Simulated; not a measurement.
# Cl₃H₃SiSn: reading failed and doubtful runs

Aim: try 3 inputs for Cl₃H₃SiSn as typed, read how each ends, and find what has to change.

Computed with an electronic-structure code, Gaussian basis. Level: the settings change from run to run.

### Step 1. The geometry

The geometry comes from an earlier relaxation with PBE0-D4 in a triple-zeta def2 set; it is a stationary point, not always the lowest conformer. Sn takes a core potential in def2 sets; no spin-orbit term is included.

SMILES `[SiH3][Sn]([Cl])([Cl])[Cl]`, 8 atoms, charge 0, spin multiplicity 1.

Atoms are counted from 1 here; the program's logs count them from 0.

Bond lengths: Si1–Sn2 2.565 Å, Si1–H6 1.481 Å, Si1–H7 1.481 Å, Si1–H8 1.481 Å, Sn2–Cl3 2.317 Å, Sn2–Cl4 2.316 Å, Sn2–Cl5 2.317 Å. Angles: Sn2–Si1–H6 106.9°, Sn2–Si1–H7 107.0°, Sn2–Si1–H8 107.0°, H6–Si1–H7 111.9°, H6–Si1–H8 111.9°, H7–Si1–H8 111.9°, Si1–Sn2–Cl3 112.8°, Si1–Sn2–Cl4 112.9°, Si1–Sn2–Cl5 112.8°, Cl3–Sn2–Cl4 105.9°, Cl3–Sn2–Cl5 105.9°, Cl4–Sn2–Cl5 105.9°.

### Step 2. Try 1

in.yaml

```yaml
crystal:
  periodic: [false, false, false]
  atoms:
    - {symbol: Si, position_ang: [-1.274627, -0.339911, 0.762090]}
    - {symbol: Sn, position_ang: [0.812304, 0.229079, -0.547396]}
    - {symbol: Cl, position_ang: [2.761724, -0.804187, 0.414750]}
    - {symbol: Cl, position_ang: [0.837967, -0.937629, -2.873995]}
    - {symbol: Cl, position_ang: [1.357486, 2.398672, -0.873805]}
    - {symbol: H, position_ang: [-0.997448, 0.563741, 2.130135]}
    - {symbol: H, position_ang: [-1.160818, -1.830688, 0.911252]}
    - {symbol: H, position_ang: [-2.383546, 0.287782, -0.073819]}
basis:
  gaussian: {orbitals: STO-3G}
total_charge: 1
magnetization: {spin_polarized: true, initial_magnetization: 1}
hamiltonian: {xc: {name: PBE0-DH}}
accuracy: high
relax: {f_tol: 0.0001, max_steps: 3}
output: {forces: true}
```

Run with:

```
> dft run in.yaml --threads 4 --pin off --events-out ev --progress --plain --max-ram 10444MiB
```

Output:

```text
Functional definition: PBE0-DH
  name "PBE0-DH"
  cite "Brémond & Adamo, J. Chem. Phys. 135, 024106 (2011) doi:10.1063/1.3604569"
  cite "Perdew, Burke & Ernzerhof, Phys. Rev. Lett. 77, 3865 (1996) doi:10.1103/PhysRevLett.77.3865"
  parameter a = 1/2
  parameter c = 1/8
  exchange = (1 - a)*pbe_x + a*exact_x
  correlation = (1 - c)*pbe_c + c*(mp2_os + mp2_ss)
1272 factors; integrals over basis functions are off by at most 3.3e-9 eV
mean field evaluation 1: about -207283.9476 eV, gradient 2.2e1 eV
mean field evaluation 2: about -207283.9491 eV, gradient 2.2e1 eV
mean field evaluation 4: about -207290.2282 eV, gradient 7.6e0 eV
mean field evaluation 8: about -207291.2740 eV, gradient 3.7e-1 eV
mean field evaluation 16: about -207291.2865 eV, gradient 3.2e-2 eV
mean field evaluation 32: about -207291.2873 eV, gradient 4.1e-5 eV
mean field evaluation 64: about -207291.2590 eV, gradient 1.2e0 eV
mean field evaluation 96: about -207289.9736 eV, gradient 3.7e0 eV
mean field -207291.28729367 eV, -7617.8143009615 hartree, gradient 5.7e-8 eV, S^2 0.762750; 8 other end points of the search recorded, 0 dependent functions left out
38 core orbitals not correlated: weight in the atoms' cores, before any rotation towards them, 1.000 or more for the frozen orbitals, at most 0.000 for the correlated occupied ones
reference -207291.28729499 eV, -7617.8143010099 hartree; 21, 20 occupied and 7, 8 virtual orbitals, 1272 factors
second order -3.81183451 eV of doubles, -0.00000000 eV of singles
the calculation of the forces begins
relax step   1: F+E_penalty+E_count = -207291.76377299 eV  Δ(F+E_penalty+E_count) = +0.000e0 eV  max|allowed force component| = 3.142e0 eV/Å  Δτ_max = 0.0000 Å  (230 SCF iters, accepted)
these checks for a lower state are left out or cut short: starts, cluster_reference, orbital_swaps, neighbouring_geometries, increment
1282 factors; integrals over basis functions are off by at most 3.2e-9 eV
mean field -207292.58789908 eV, -7617.8620973286 hartree, gradient 9.4e-8 eV, S^2 0.757916; 0 other end points of the search recorded, 0 dependent functions left out
38 core orbitals not correlated: weight in the atoms' cores, before any rotation towards them, 1.000 or more for the frozen orbitals, at most 0.000 for the correlated occupied ones
reference -207292.58790037 eV, -7617.8620973758 hartree; 21, 20 occupied and 7, 8 virtual orbitals, 1282 factors
second order -3.35071043 eV of doubles, -0.00000000 eV of singles
the calculation of the forces begins
relax step   2: F+E_penalty+E_count = -207293.00673789 eV  Δ(F+E_penalty+E_count) = -1.243e0 eV  max|allowed force component| = 1.526e0 eV/Å  Δτ_max = 0.1947 Å  (49 SCF iters, accepted)
these checks for a lower state are left out or cut short: starts, cluster_reference, orbital_swaps, neighbouring_geometries, increment
1290 factors; integrals over basis functions are off by at most 3.2e-9 eV
mean field evaluation 128: about -207292.8020 eV, gradient 1.4e-1 eV
mean field -207292.80224143 eV, -7617.8699742648 hartree, gradient 2.6e-8 eV, S^2 0.755493; 0 other end points of the search recorded, 0 dependent functions left out
38 core orbitals not correlated: weight in the atoms' cores, before any rotation towards them, 1.000 or more for the frozen orbitals, at most 0.000 for the correlated occupied ones
reference -207292.80224271 eV, -7617.8699743117 hartree; 21, 20 occupied and 7, 8 virtual orbitals, 1290 factors
second order -3.24009103 eV of doubles, -0.00000000 eV of singles
the calculation of the forces begins
relax step   3: F+E_penalty+E_count = -207293.20725281 eV  Δ(F+E_penalty+E_count) = -2.005e-1 eV  max|allowed force component| = 4.373e-1 eV/Å  Δτ_max = 0.1973 Å  (43 SCF iters, accepted)
Error: geometry relaxation did not converge after 3 steps: max|allowed force component| = 4.37e-1 eV/Å (threshold 1.0e-4). Raise `relax.max_steps` over both its present limit and 3, loosen `relax.f_tol`, or start from a geometry closer to equilibrium. Where this run's directory can be resumed (`checkpoint.write`), a resume goes on for up to `relax.max_steps` more
```

Run time: 38 s. Hardware: 4 threads of Intel Xeon at 2.60GHz, shared host; peak memory 0.69 GiB.

**Diagnosis.** It stopped unconverged. The relaxation is allowed too few steps for its threshold. The start was also shaken off the relaxed geometry, so there is far to go. It also asks for charge 1 and multiplicity 2, another species or state than the molecule above. Fix: raise relax.max_steps, and set charge and spin to those of the species named.

### Step 3. Try 2

in.yaml

```yaml
crystal:
  periodic: [false, false, false]
  atoms:
    - {symbol: Si, position_ang: [-2.239441, -0.455859, 1.497016]}
    - {symbol: Sn, position_ang: [1.738567, 0.321696, -1.161359]}
    - {symbol: Cl, position_ang: [5.373735, -1.214171, 0.733514]}
    - {symbol: Cl, position_ang: [1.550307, -1.571535, -5.103788]}
    - {symbol: Cl, position_ang: [2.478840, 4.571452, -1.906612]}
    - {symbol: H, position_ang: [-1.854469, 0.852163, 3.940922]}
    - {symbol: H, position_ang: [-2.476049, -3.225169, 1.823481]}
    - {symbol: H, position_ang: [-4.397258, 0.613520, 0.071571]}
basis:
  gaussian: {orbitals: x2c-TZVPPall}
hamiltonian: {xc: {name: SVWN5}}
output: {forces: true}
```

Launched as before.

Output (excerpt; [...] marks lines left out):

```text
Functional definition: SVWN5
  name "SVWN5"
  cite "Dirac, Proc. Camb. Phil. Soc. 26, 376 (1930) doi:10.1017/S0305004100016108"
  cite "Slater, Phys. Rev. 81, 385 (1951) doi:10.1103/PhysRev.81.385"
  cite "Vosko, Wilk & Nusair, Can. J. Phys. 58, 1200 (1980) doi:10.1139/p80-159"
[...]
1938 factors; their error is unknown
[...]
mean field -213369.60663307 eV, -7841.1884166516 hartree, gradient 9.6e-9 eV, S^2 0.000000; 10 other end points of the search recorded, 0 dependent functions left out
[...]
reference -213369.60670166 eV, -7841.1884191721 hartree; 59, 59 occupied and 211, 211 virtual orbitals, 1938 factors
Total energy: -213369.60670166 eV, -7841.1884191721 hartree
Relativity: scalar
Atom 0 at    -2.239441    -0.455859     1.497016 Å, force    -1.050985    -0.204973     0.703608 eV/Å
Atom 1 at     1.738567     0.321696    -1.161359 Å, force     0.647389     0.126911    -0.431843 eV/Å
Atom 2 at     5.373735    -1.214171     0.733514 Å, force    -0.636100     0.254715    -0.304591 eV/Å
Atom 3 at     1.550307    -1.571535    -5.103788 Å, force     0.009095     0.315087     0.680504 eV/Å
Atom 4 at     2.478840     4.571452    -1.906612 Å, force    -0.147591    -0.721571     0.140894 eV/Å
Atom 5 at    -1.854469     0.852163     3.940922 Å, force    -0.232792    -0.776518    -1.446277 eV/Å
Atom 6 at    -2.476049    -3.225169     1.823481 Å, force     0.135800     1.641451    -0.190653 eV/Å
Atom 7 at    -4.397258     0.613520     0.071571 Å, force     1.275184    -0.635104     0.848357 eV/Å
Dipole moment:    -1.692577    -0.331507     1.129424 e Å
```

It took 25 s on 4 threads of Intel Xeon at 2.60GHz, shared host; peak memory 0.69 GiB.

**Diagnosis.** The run converged, but a converged run isn't a right one. The coordinates are in bohr but typed as ångström. The shortest distance is 2.80 Å (Si1–H8), against 1.48 Å in the relaxed molecule. Its energy is no property of the relaxed molecule. Cure: take the coordinates from the file in ångström.

### Step 4. Try 3

in.yaml

```yaml
crystal:
  periodic: [false, false, false]
  atoms:
    - {symbol: Si, position_ang: [-2.394762, -0.370795, 1.669720]}
    - {symbol: Sn, position_ang: [1.815608, 0.336611, -0.939421]}
    - {symbol: Cl, position_ang: [5.211073, -1.264052, 0.602896]}
    - {symbol: Cl, position_ang: [1.713090, -1.584903, -4.796747]}
    - {symbol: Cl, position_ang: [2.486565, 4.480648, -2.145041]}
    - {symbol: H, position_ang: [-1.866730, 0.896388, 3.898555]}
    - {symbol: H, position_ang: [-2.205140, -3.030638, 1.626144]}
    - {symbol: H, position_ang: [-4.133653, 0.602397, -0.053991]}
basis:
  gaussian: {orbitals: def2-SVPD}
hamiltonian: {xc: {name: wB97X}}
accuracy: high
```

Same command.

Output (excerpt; [...] marks lines left out):

```text
Functional definition: wB97X
  name "wB97X"
  cite "Chai & Head-Gordon, J. Chem. Phys. 128, 084106 (2008) doi:10.1063/1.2834918"
  cite "Becke, J. Chem. Phys. 107, 8554 (1997) doi:10.1063/1.475007"
[...]
  # The coefficients of nought are those of the uniform gas.
[...]
      + exact_x_lr(omega)
[...]
      + integral(e_c_pw_opposite_spin*poly(b97_u_opposite, 1, cos1, cos2, cos3, cos4))
3148 factors; integrals over basis functions are off by at most 9.0e-8 eV
998 factors; integrals over basis functions are off by at most 2.0e-9 eV
[...]
mean field -51293.75515821 eV, -1885.0107339083 hartree, gradient 2.4e-8 eV, S^2 0.000000; 6 other end points of the search recorded, 0 dependent functions left out
reference -51293.75515251 eV, -1885.0107336989 hartree; 45, 45 occupied and 116, 116 virtual orbitals, 3148 factors
Total energy: -51293.75515251 eV, -1885.0107336989 hartree
```

Wall time 49 s (4 threads of Intel Xeon at 2.60GHz, shared host); peak memory 1.5 GiB.

**Diagnosis.** The run converged, but a converged run isn't a right one. The coordinates are in bohr but typed as ångström. The shortest distance is 2.62 Å (Si1–H6), against 1.48 Å in the relaxed molecule. Its energy is no property of the relaxed molecule. To mend it, take the coordinates from the file in ångström.

### Step 5. How the tries ended

```
try               level          ended                                                      cause  time
  1      PBE0-DH/STO-3G  not converged  the relaxation is allowed too few steps for its threshold  38 s
  2  SVWN5/x2c-TZVPPall      converged          the coordinates are in bohr but typed as ångström  25 s
  3     wB97X/def2-SVPD      converged          the coordinates are in bohr but typed as ångström  49 s
```

1 not converged, 2 converged. The dangerous case is the input that converges on a wrong geometry, charge, spin, basis or grid: often only a look at the input shows it.
